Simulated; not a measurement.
**GeH4S2: reading failed and doubtful runs**

3 inputs were typed for GeH4S2. Each is run as it stands; the log then has to tell whether the result can be used.

Method: the settings change from run to run; program: unnamed code, Gaussian basis.

## 1. The relaxed structure

An earlier PBE0-D4 in a triple-zeta def2 set relaxation fixed the geometry.

SMILES `S[S][GeH3]`, 7 atoms, charge 0, spin multiplicity 1.

Atoms are counted from 1 here; the program's logs count them from 0.

Bond lengths: S1–S2 2.058 Å, S1–H4 1.347 Å, S2–Ge3 2.234 Å, Ge3–H5 1.536 Å, Ge3–H6 1.537 Å, Ge3–H7 1.534 Å. Angles: S2–S1–H4 98.3°, S1–S2–Ge3 99.3°, S2–Ge3–H5 108.7°, S2–Ge3–H6 106.1°, S2–Ge3–H7 109.0°, H5–Ge3–H6 111.0°, H5–Ge3–H7 110.6°, H6–Ge3–H7 111.4°.

## 2. Attempt 1

Contents of in.yaml:

```yaml
crystal:
  periodic: [false, false, false]
  atoms:
    - {symbol: S, position_ang: [-1.085225, -1.965066, 0.002530]}
    - {symbol: S, position_ang: [-1.418340, -0.000600, 0.518770]}
    - {symbol: Ge, position_ang: [0.646691, 0.803268, 0.233174]}
    - {symbol: H, position_ang: [-1.318008, -1.861572, -1.319993]}
    - {symbol: H, position_ang: [1.035965, 0.649871, -1.244506]}
    - {symbol: H, position_ang: [0.585733, 2.285835, 0.635240]}
    - {symbol: H, position_ang: [1.614585, 0.020363, 1.129084]}
basis:
  gaussian: {orbitals: aug-pcseg-2}
magnetization: {spin_polarized: true, initial_magnetization: 1}
hamiltonian: {xc: {name: PBE0}, dispersion: d3bjatm}
accuracy: high
scf: {lower_state_search: light}
output: {forces: true}
```

Started as:

```
$ dft run in.yaml --threads 2 --pin off --events-out ev --progress --plain --max-ram 4352MiB
```

The log of the run:

```text
Error: a molecule whose nuclei and cores have a total charge of 68 cannot have a net charge of 0 together with 1 unpaired electrons
```

Wall time 0.05 s (2 threads of Intel Xeon at 2.50GHz, shared host).

Diagnosis: The program refused the input. The number of unpaired electrons doesn't fit the electron count. To mend it, make charge and initial_magnetization agree: an even electron count takes an even number of unpaired electrons.

## 3. Attempt 2

Contents of in.yaml:

```yaml
crystal:
  periodic: [false, false, false]
  atoms:
    - {symbol: S, position_ang: [-0.910705, -2.069195, 0.098158]}
    - {symbol: S, position_ang: [-1.564071, -0.026348, 0.218693]}
    - {symbol: Ge, position_ang: [0.567305, 0.933493, 0.522560]}
    - {symbol: H, position_ang: [-1.494638, -1.693198, -1.069392]}
    - {symbol: H, position_ang: [0.937709, 0.854651, -1.012712]}
    - {symbol: H, position_ang: [0.401777, 1.914402, 0.653117]}
    - {symbol: H, position_ang: [1.251417, 0.255232, 0.894360]}
basis:
  gaussian: {orbitals: def2-TZVPD}
hamiltonian: {xc: {name: PBE0}, dispersion: d3bjatm}
relax: {f_tol: 0.0001, max_steps: 3}
output: {forces: true}
```

Launched as before.

The log of the run:

```text
Functional definition: PBE0
  name "PBE0"
  cite "Adamo & Barone, J. Chem. Phys. 110, 6158 (1999) doi:10.1063/1.478522"
  cite "Perdew, Burke & Ernzerhof, Phys. Rev. Lett. 77, 3865 (1996) doi:10.1103/PhysRevLett.77.3865"
  parent pbe
  parameter a = 0.25
  parameter kappa = 0.804
  parameter beta = 0.06672455060314922
  exchange = (1 - a)*pbe_x(kappa = kappa, mu = beta*pi^2/3) + a*exact_x
  correlation = pbe_c(beta = beta)
1260 factors; their error is unknown
mean field evaluation 1: about -78227.8109 eV, gradient 2.1e1 eV
mean field evaluation 2: about -78228.2769 eV, gradient 1.5e1 eV
mean field evaluation 4: about -78228.5583 eV, gradient 1.2e0 eV
mean field evaluation 8: about -78228.8465 eV, gradient 7.9e-2 eV
mean field evaluation 16: about -78228.8465 eV, gradient 2.7e-5 eV
mean field -78228.84652586 eV, -2874.8570844088 hartree, gradient 2.7e-5 eV, S^2 0.000000; 0 other end points of the search recorded, 0 dependent functions left out
the calculation of the forces begins
reference -78228.84657326 eV, -2874.8570861505 hartree; 34, 34 occupied and 148, 148 virtual orbitals, 1260 factors
relax step   1: F+E_penalty+E_count = -78229.01175230 eV  Δ(F+E_penalty+E_count) = +0.000e0 eV  max|allowed force component| = 3.297e1 eV/Å  Δτ_max = 0.0000 Å  (28 SCF iters, accepted)
these checks for a lower state are left out or cut short: starts, cluster_reference, orbital_swaps, neighbouring_geometries, increment
1260 factors; their error is unknown
mean field -78237.33328637 eV, -2875.1689671049 hartree, gradient 6.5e-6 eV, S^2 0.000000; 0 other end points of the search recorded, 0 dependent functions left out
the calculation of the forces begins
reference -78237.33333315 eV, -2875.1689688240 hartree; 34, 34 occupied and 148, 148 virtual orbitals, 1260 factors
relax step   2: F+E_penalty+E_count = -78237.49826758 eV  Δ(F+E_penalty+E_count) = -8.487e0 eV  max|allowed force component| = 1.079e1 eV/Å  Δτ_max = 0.1903 Å  (36 SCF iters, accepted)
these checks for a lower state are left out or cut short: starts, cluster_reference, orbital_swaps, neighbouring_geometries, increment
1260 factors; their error is unknown
mean field evaluation 32: about -78240.2172 eV, gradient 6.8e-6 eV
mean field -78240.21720621 eV, -2875.2749492043 hartree, gradient 6.8e-6 eV, S^2 0.000000; 0 other end points of the search recorded, 0 dependent functions left out
the calculation of the forces begins
reference -78240.21725390 eV, -2875.2749509568 hartree; 34, 34 occupied and 148, 148 virtual orbitals, 1260 factors
relax step   3: F+E_penalty+E_count = -78240.38086921 eV  Δ(F+E_penalty+E_count) = -2.883e0 eV  max|allowed force component| = 2.827e0 eV/Å  Δτ_max = 0.1949 Å  (36 SCF iters, accepted)
Error: geometry relaxation did not converge after 3 steps: max|allowed force component| = 2.83e0 eV/Å (threshold 1.0e-4). Raise `relax.max_steps` over both its present limit and 3, loosen `relax.f_tol`, or start from a geometry closer to equilibrium. Where this run's directory can be resumed (`checkpoint.write`), a resume goes on for up to `relax.max_steps` more
```

Wall time 36 s (2 threads of Intel Xeon at 2.50GHz, shared host); peak memory 0.55 GiB.

What is wrong: It stopped unconverged. The relaxation is allowed too few steps for its threshold. The start was also shaken off the relaxed geometry, so there is far to go. Its coordinates are also moved off the relaxed structure. To mend it, raise relax.max_steps.

## 4. Attempt 3

Contents of in.yaml:

```yaml
crystal:
  periodic: [false, false, false]
  atoms:
    - {symbol: S, position_ang: [-1.085225, -1.965066, 0.002530]}
    - {symbol: S, position_ang: [-1.418340, -0.000600, 0.518770]}
    - {symbol: Ge, position_ang: [0.646691, 0.803268, 0.233174]}
    - {symbol: H, position_ang: [-1.318008, -1.861572, -1.319993]}
    - {symbol: H, position_ang: [1.035965, 0.649871, -1.244506]}
    - {symbol: H, position_ang: [0.585733, 2.285835, 0.635240]}
    - {symbol: H, position_ang: [1.614585, 0.020363, 1.129084]}
basis:
  gaussian: {orbitals: cc-pVTZ-DK, final_grid: {core_spheres: 20, valence_spheres: 16, degree: 47}, nuclear_model: gaussian}
magnetization: {spin_polarized: true, initial_magnetization: 0}
hamiltonian: {xc: {name: PBE0}, dispersion: d3bjatm}
kpoints: {mp_grid: {grid: [2, 2, 2]}}
output: {forces: true}
```

The command is unchanged.

The log of the run:

```text
Error: invalid value for `basis.gaussian`: such a run doesn't read kpoints; remove what it names
```

It took 0.05 s on 2 threads of Intel Xeon at 2.50GHz, shared host.

**Diagnosis.** The program refused the input. The input holds a key that doesn't belong there. 

## 5. How the tries ended

```
attempt             level          ended                                                            cause    time
      1  PBE0/aug-pcseg-2        refused  the number of unpaired electrons doesn't fit the electron count  0.05 s
      2   PBE0/def2-TZVPD  not converged        the relaxation is allowed too few steps for its threshold    36 s
      3   PBE0/cc-pVTZ-DK        refused                  the input holds a key that doesn't belong there  0.05 s
```

2 refused, 1 not converged. A refusal costs next to no computing time.
